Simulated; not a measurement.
# C₂H₄OSi: single points with varied inputs

Aim: run C₂H₄OSi under a spread of inputs, and see what each costs and gives.

The runs use an electronic-structure code, Gaussian basis; the settings change from run to run.

## Step 1: The geometry

The structure was relaxed beforehand with PBE0-D4 in a triple-zeta def2 set.

SMILES `O[SiH]1C=C1`, 8 atoms, charge 0, spin multiplicity 1.

Atoms are counted from 1 here; the program's logs count them from 0.

Bond lengths: O1–Si2 1.640 Å, O1–H5 0.959 Å, Si2–C3 1.791 Å, Si2–C4 1.791 Å, Si2–H6 1.472 Å, C3–C4 1.347 Å, C3–H7 1.085 Å, C4–H8 1.085 Å. Angles: Si2–O1–H5 117.0°, O1–Si2–C3 125.2°, O1–Si2–C4 125.2°, O1–Si2–H6 104.2°, C3–Si2–C4 44.2°, C3–Si2–H6 124.2°, C4–Si2–H6 124.2°, Si2–C3–C4 67.9°, Si2–C3–H7 158.8°, C4–C3–H7 133.3°, Si2–C4–C3 67.9°, Si2–C4–H8 158.8°, C3–C4–H8 133.3°.

Coordinates:

```mol
C2H4OSi
  3D, bonds by distance, orders not assigned

  8  8  0  0  0  0  0  0  0  0999 V2000
   -0.4260    1.6633   -1.0094 O   0  0
    0.2635    0.7039    0.1275 Si  0  0
    0.6149   -1.0408   -0.0697 C   0  0
   -0.4332   -0.8243    0.7487 C   0  0
   -1.0080    1.2383   -1.6422 H   0  0
    1.0820    1.6267    0.9315 H   0  0
    1.1020   -1.9400   -0.4319 H   0  0
   -1.1029   -1.4843    1.2897 H   0  0
  1  2  8  0
  2  3  8  0
  3  4  8  0
  1  5  8  0
  2  6  8  0
  3  7  8  0
  4  8  8  0
  2  4  8  0
M  END
```

## Step 2: revPBE/6-31G

Set apart from the defaults: unrestricted orbitals, a point charge of -1.00 e beside it, D4 dispersion.

in.yaml

```yaml
crystal:
  periodic: [false, false, false]
  atoms:
    - {symbol: O, position_ang: [-0.426027, 1.663313, -1.009403]}
    - {symbol: Si, position_ang: [0.263458, 0.703853, 0.127516]}
    - {symbol: C, position_ang: [0.614863, -1.040848, -0.069685]}
    - {symbol: C, position_ang: [-0.433192, -0.824272, 0.748693]}
    - {symbol: H, position_ang: [-1.008007, 1.238317, -1.642186]}
    - {symbol: H, position_ang: [1.082000, 1.626730, 0.931548]}
    - {symbol: H, position_ang: [1.101958, -1.939953, -0.431929]}
    - {symbol: H, position_ang: [-1.102852, -1.484340, 1.289746]}
basis:
  gaussian: {orbitals: 6-31G, point_charges: [{charge: -1.00, position_ang: [5.767, 0.885, -0.198]}]}
magnetization: {spin_polarized: true, initial_magnetization: 0}
hamiltonian: {xc: {name: revPBE}, dispersion: d4}
output: {forces: true}
```

Run with:

```bash
dft run in.yaml --threads 2 --pin off --events-out ev --progress --plain --max-ram 4352MiB
```

Output (excerpt; [...] marks lines left out):

```text
Functional definition: revPBE
  name "revPBE"
  cite "Zhang & Yang, Phys. Rev. Lett. 80, 890 (1998) doi:10.1103/PhysRevLett.80.890"
  cite "Perdew, Burke & Ernzerhof, Phys. Rev. Lett. 77, 3865 (1996) doi:10.1103/PhysRevLett.77.3865"
[...]
597 factors; integrals over basis functions are off by at most 2.3e-4 eV
[...]
mean field -12056.57872565 eV, -443.0710959250 hartree, gradient 1.8e-5 eV, S^2 0.000000; 0 other end points of the search recorded, 0 dependent functions left out
[...]
reference -12056.57876270 eV, -443.0710972865 hartree; 19, 19 occupied and 29, 29 virtual orbitals, 597 factors
Total energy: -12057.04415516 eV, -443.0882001439 hartree
Atom 0 at    -0.426027     1.663313    -1.009403 Å, force    -1.031737     2.025863    -1.603549 eV/Å
Atom 1 at     0.263458     0.703853     0.127516 Å, force     2.123525     0.981798     1.968975 eV/Å
Atom 2 at     0.614863    -1.040848    -0.069685 Å, force     0.863242    -1.725534    -0.789289 eV/Å
Atom 3 at    -0.433192    -0.824272     0.748693 Å, force    -1.474278    -1.260874     1.076390 eV/Å
Atom 4 at    -1.008007     1.238317    -1.642186 Å, force    -0.727008    -0.137009    -1.001919 eV/Å
Atom 5 at     1.082000     1.626730     0.931548 Å, force     0.185730     0.294185     0.230352 eV/Å
Atom 6 at     1.101958    -1.939953    -0.431929 Å, force     0.279150    -0.066857    -0.119165 eV/Å
Atom 7 at    -1.102852    -1.484340     1.289746 Å, force    -0.209667    -0.092978     0.236677 eV/Å
Dipole moment:     0.001592    -0.369540    -0.098813 e Å
```

Run time: 1.4 s. Hardware: 2 threads of Arm Neoverse V1, shared host.

Largest force 3.058 eV/Å, dipole 1.84 D, ⟨S²⟩ 0.000.

## Step 3: SVWN5/cc-pVTZ

Options: atoms shaken by 0.03 Å.

in.yaml

```yaml
crystal:
  periodic: [false, false, false]
  atoms:
    - {symbol: O, position_ang: [-0.452020, 1.632756, -0.998064]}
    - {symbol: Si, position_ang: [0.306582, 0.737194, 0.140643]}
    - {symbol: C, position_ang: [0.652875, -1.033461, -0.062457]}
    - {symbol: C, position_ang: [-0.454603, -0.805458, 0.744541]}
    - {symbol: H, position_ang: [-1.003753, 1.264464, -1.662949]}
    - {symbol: H, position_ang: [1.040312, 1.623355, 0.945154]}
    - {symbol: H, position_ang: [1.099164, -1.949174, -0.408296]}
    - {symbol: H, position_ang: [-1.133467, -1.528724, 1.282808]}
basis:
  gaussian: {orbitals: cc-pVTZ}
hamiltonian: {xc: {name: SVWN5}}
output: {forces: true}
```

The command is unchanged.

Output (excerpt; [...] marks lines left out):

```text
Functional definition: SVWN5
  name "SVWN5"
  cite "Dirac, Proc. Camb. Phil. Soc. 26, 376 (1930) doi:10.1017/S0305004100016108"
  cite "Slater, Phys. Rev. 81, 385 (1951) doi:10.1103/PhysRev.81.385"
  cite "Vosko, Wilk & Nusair, Can. J. Phys. 58, 1200 (1980) doi:10.1139/p80-159"
[...]
1010 factors; their error is unknown
[...]
mean field -11998.92001932 eV, -440.9521775500 hartree, gradient 1.9e-5 eV, S^2 0.000000; 0 other end points of the search recorded, 0 dependent functions left out
[...]
reference -11998.92005412 eV, -440.9521788287 hartree; 19, 19 occupied and 161, 161 virtual orbitals, 1010 factors
Total energy: -11998.92005412 eV, -440.9521788287 hartree
Atom 0 at    -0.452020     1.632756    -0.998064 Å, force     1.130392     1.162722     1.055359 eV/Å
Atom 1 at     0.306582     0.737194     0.140643 Å, force    -1.455223    -2.073280    -0.894207 eV/Å
Atom 2 at     0.652875    -1.033461    -0.062457 Å, force    -1.975539     1.031299     1.401612 eV/Å
Atom 3 at    -0.454603    -0.805458     0.744541 Å, force     1.392272    -0.692456    -0.638775 eV/Å
Atom 4 at    -1.003753     1.264464    -1.662949 Å, force    -0.890953    -0.806135    -1.027211 eV/Å
Atom 5 at     1.040312     1.623355     0.945154 Å, force     0.896158     1.122649     0.856920 eV/Å
Atom 6 at     1.099164    -1.949174    -0.408296 Å, force     0.384494    -0.463728    -0.254115 eV/Å
Atom 7 at    -1.133467    -1.528724     1.282808 Å, force     0.518399     0.718929    -0.499584 eV/Å
Dipole moment:    -0.100374    -0.194894    -0.133308 e Å
```

Run time: 1.7 s. Hardware: 2 threads of Arm Neoverse V1, shared host.

Largest force 2.686 eV/Å, dipole 1.23 D.

## Step 4: r2SCAN/def2-TZVP

Options: rVV10 dispersion.

in.yaml

```yaml
crystal:
  periodic: [false, false, false]
  atoms:
    - {symbol: O, position_ang: [-0.426027, 1.663313, -1.009403]}
    - {symbol: Si, position_ang: [0.263458, 0.703853, 0.127516]}
    - {symbol: C, position_ang: [0.614863, -1.040848, -0.069685]}
    - {symbol: C, position_ang: [-0.433192, -0.824272, 0.748693]}
    - {symbol: H, position_ang: [-1.008007, 1.238317, -1.642186]}
    - {symbol: H, position_ang: [1.082000, 1.626730, 0.931548]}
    - {symbol: H, position_ang: [1.101958, -1.939953, -0.431929]}
    - {symbol: H, position_ang: [-1.102852, -1.484340, 1.289746]}
basis:
  gaussian: {orbitals: def2-TZVP}
hamiltonian: {xc: {name: r2SCAN}, dispersion: rvv10}
output: {forces: true}
```

The command is unchanged.

Output (excerpt; [...] marks lines left out):

```text
Functional definition: r2SCAN+rVV10
  name "r2SCAN+rVV10"
  cite "Furness, Kaplan, Ning, Perdew & Sun, J. Phys. Chem. Lett. 11, 8208 (2020) doi:10.1021/acs.jpclett.0c02405"
  cite "Furness, Kaplan, Ning, Perdew & Sun, J. Phys. Chem. Lett. 11, 9248 (2020) doi:10.1021/acs.jpclett.0c03077"
  cite "Vydrov & Van Voorhis, J. Chem. Phys. 133, 244103 (2010) doi:10.1063/1.3521275"
  cite "Sabatini, Gorni & de Gironcoli, Phys. Rev. B 87, 041108(R) (2013) doi:10.1103/PhysRevB.87.041108"
  cite "Ning et al., Phys. Rev. B 106, 075422 (2022) doi:10.1103/PhysRevB.106.075422"
  parent "r2scan"
[...]
939 factors; their error is unknown
[...]
mean field -12060.47690525 eV, -443.2143513832 hartree, gradient 6.5e-5 eV, S^2 0.000000; 0 other end points of the search recorded, 0 dependent functions left out
[...]
reference -12060.47691629 eV, -443.2143517889 hartree; 19, 19 occupied and 135, 135 virtual orbitals, 939 factors
Total energy: -12060.47691629 eV, -443.2143517889 hartree
Atom 0 at    -0.426027     1.663313    -1.009403 Å, force     0.066747     0.117334     0.054493 eV/Å
Atom 1 at     0.263458     0.703853     0.127516 Å, force     0.039810     0.054684     0.036410 eV/Å
Atom 2 at     0.614863    -1.040848    -0.069685 Å, force     0.115492    -0.033855    -0.081676 eV/Å
Atom 3 at    -0.433192    -0.824272     0.748693 Å, force    -0.109874     0.012631     0.094503 eV/Å
Atom 4 at    -1.008007     1.238317    -1.642186 Å, force    -0.091908    -0.070443    -0.099074 eV/Å
Atom 5 at     1.082000     1.626730     0.931548 Å, force    -0.007518    -0.003676    -0.008659 eV/Å
Atom 6 at     1.101958    -1.939953    -0.431929 Å, force     0.007153    -0.041138    -0.008501 eV/Å
Atom 7 at    -1.102852    -1.484340     1.289746 Å, force    -0.019902    -0.035537     0.012504 eV/Å
Dipole moment:    -0.151702    -0.273513    -0.121873 e Å
```

Wall time 6 s (2 threads of Arm Neoverse V1, shared host).

Largest force 0.152 eV/Å, dipole 1.61 D.

## Step 5: PBE-QIDH/aug-cc-pVTZ

This run has the search for lower states set to off.

Changes to in.yaml since step 4:

```diff
@@ -12,4 +12,5 @@
 basis:
-  gaussian: {orbitals: def2-TZVP}
-hamiltonian: {xc: {name: r2SCAN}, dispersion: rvv10}
+  gaussian: {orbitals: aug-cc-pVTZ}
+hamiltonian: {xc: {name: PBE-QIDH}}
+scf: {lower_state_search: off}
 output: {forces: true}
```

The command is unchanged.

Output (excerpt; [...] marks lines left out):

```text
Functional definition: PBE-QIDH
  name "PBE-QIDH"
  cite "Brémond, Sancho-García, Pérez-Jiménez & Adamo, J. Chem. Phys. 141, 031101 (2014) doi:10.1063/1.4890314"
  cite "Perdew, Burke & Ernzerhof, Phys. Rev. Lett. 77, 3865 (1996) doi:10.1103/PhysRevLett.77.3865"
[...]
1606 factors; integrals over basis functions are off by at most 6.7e-4 eV
[...]
mean field -12047.10354784 eV, -442.7228895630 hartree, gradient 3.8e-6 eV, S^2 0.000000; 0 other end points of the search recorded, 0 dependent functions left out
8 core orbitals not correlated: weight in the atoms' cores, before any rotation towards them, 1.000 or more for the frozen orbitals, at most 0.000 for the correlated occupied ones
reference -12047.10356693 eV, -442.7228902645 hartree; 11, 11 occupied and 261, 261 virtual orbitals, 1606 factors
second order -20.89326401 eV of doubles, -0.00000000 eV of singles
[...]
Total energy: -12054.06798827 eV, -442.9788280280 hartree
Atom 0 at    -0.426027     1.663313    -1.009403 Å, force    -0.201858    -0.084671    -0.236011 eV/Å
Atom 1 at     0.263458     0.703853     0.127516 Å, force     0.098776     0.071340     0.107514 eV/Å
Atom 2 at     0.614863    -1.040848    -0.069685 Å, force     0.131715    -0.182344    -0.107806 eV/Å
Atom 3 at    -0.433192    -0.824272     0.748693 Å, force    -0.175115    -0.119025     0.131997 eV/Å
Atom 4 at    -1.008007     1.238317    -1.642186 Å, force     0.173851     0.119399     0.191004 eV/Å
Atom 5 at     1.082000     1.626730     0.931548 Å, force    -0.059106    -0.062862    -0.059060 eV/Å
Atom 6 at     1.101958    -1.939953    -0.431929 Å, force    -0.090928     0.151145     0.069639 eV/Å
Atom 7 at    -1.102852    -1.484340     1.289746 Å, force     0.122664     0.107018    -0.097277 eV/Å
Dipole moment:    -0.131766    -0.266287    -0.098254 e Å
Checks for a lower state left out: starts, cluster_reference, orbital_swaps, neighbouring_geometries, increment
```

Run time: 34 s. Hardware: 2 threads of Arm Neoverse V1, shared host; peak memory 1 GiB.

Largest force 0.322 eV/Å, dipole 1.50 D.

## Step 6: wB97X/def2-TZVP

This run has density fitting with def2-universal-jkfit.

Changes to in.yaml since step 5:

```diff
@@ -12,5 +12,4 @@
 basis:
-  gaussian: {orbitals: aug-cc-pVTZ}
-hamiltonian: {xc: {name: PBE-QIDH}}
-scf: {lower_state_search: off}
+  gaussian: {orbitals: def2-TZVP, fitting: {mean_field: def2-universal-jkfit}}
+hamiltonian: {xc: {name: wB97X}}
 output: {forces: true}
```

Launched as before.

Output (excerpt; [...] marks lines left out):

```text
Functional definition: wB97X
  name "wB97X"
  cite "Chai & Head-Gordon, J. Chem. Phys. 128, 084106 (2008) doi:10.1063/1.2834918"
  cite "Becke, J. Chem. Phys. 107, 8554 (1997) doi:10.1063/1.475007"
[...]
  # The coefficients of nought are those of the uniform gas.
[...]
      + exact_x_lr(omega)
[...]
      + integral(e_c_pw_opposite_spin*poly(b97_u_opposite, 1, cos1, cos2, cos3, cos4))
427 factors; integrals over basis functions are off by at most 8.8e-1 eV
427 factors; integrals over basis functions are off by at most 6.8e-7 eV
[...]
mean field -12063.82371783 eV, -443.3373444770 hartree, gradient 2.2e-5 eV, S^2 0.000000; 0 other end points of the search recorded, 0 dependent functions left out
[...]
reference -12063.82368713 eV, -443.3373433486 hartree; 19, 19 occupied and 135, 135 virtual orbitals, 427 factors
Total energy: -12063.82368713 eV, -443.3373433486 hartree
Atom 0 at    -0.426027     1.663313    -1.009403 Å, force    -0.057863    -0.056509    -0.059066 eV/Å
Atom 1 at     0.263458     0.703853     0.127516 Å, force     0.052402    -0.170634     0.112159 eV/Å
Atom 2 at     0.614863    -1.040848    -0.069685 Å, force    -0.010064     0.087313    -0.009149 eV/Å
Atom 3 at    -0.433192    -0.824272     0.748693 Å, force     0.015389     0.081970    -0.028811 eV/Å
Atom 4 at    -1.008007     1.238317    -1.642186 Å, force     0.026429     0.053468     0.019667 eV/Å
Atom 5 at     1.082000     1.626730     0.931548 Å, force    -0.037410    -0.048149    -0.035169 eV/Å
Atom 6 at     1.101958    -1.939953    -0.431929 Å, force    -0.041135     0.035914     0.036710 eV/Å
Atom 7 at    -1.102852    -1.484340     1.289746 Å, force     0.052253     0.016627    -0.036341 eV/Å
Dipole moment:    -0.145034    -0.277117    -0.112380 e Å
```

It took 6 s on 2 threads of Arm Neoverse V1, shared host; peak memory 0.28 GiB.

Largest force 0.211 eV/Å, dipole 1.60 D.

(Part 1 of 2 ends here.)
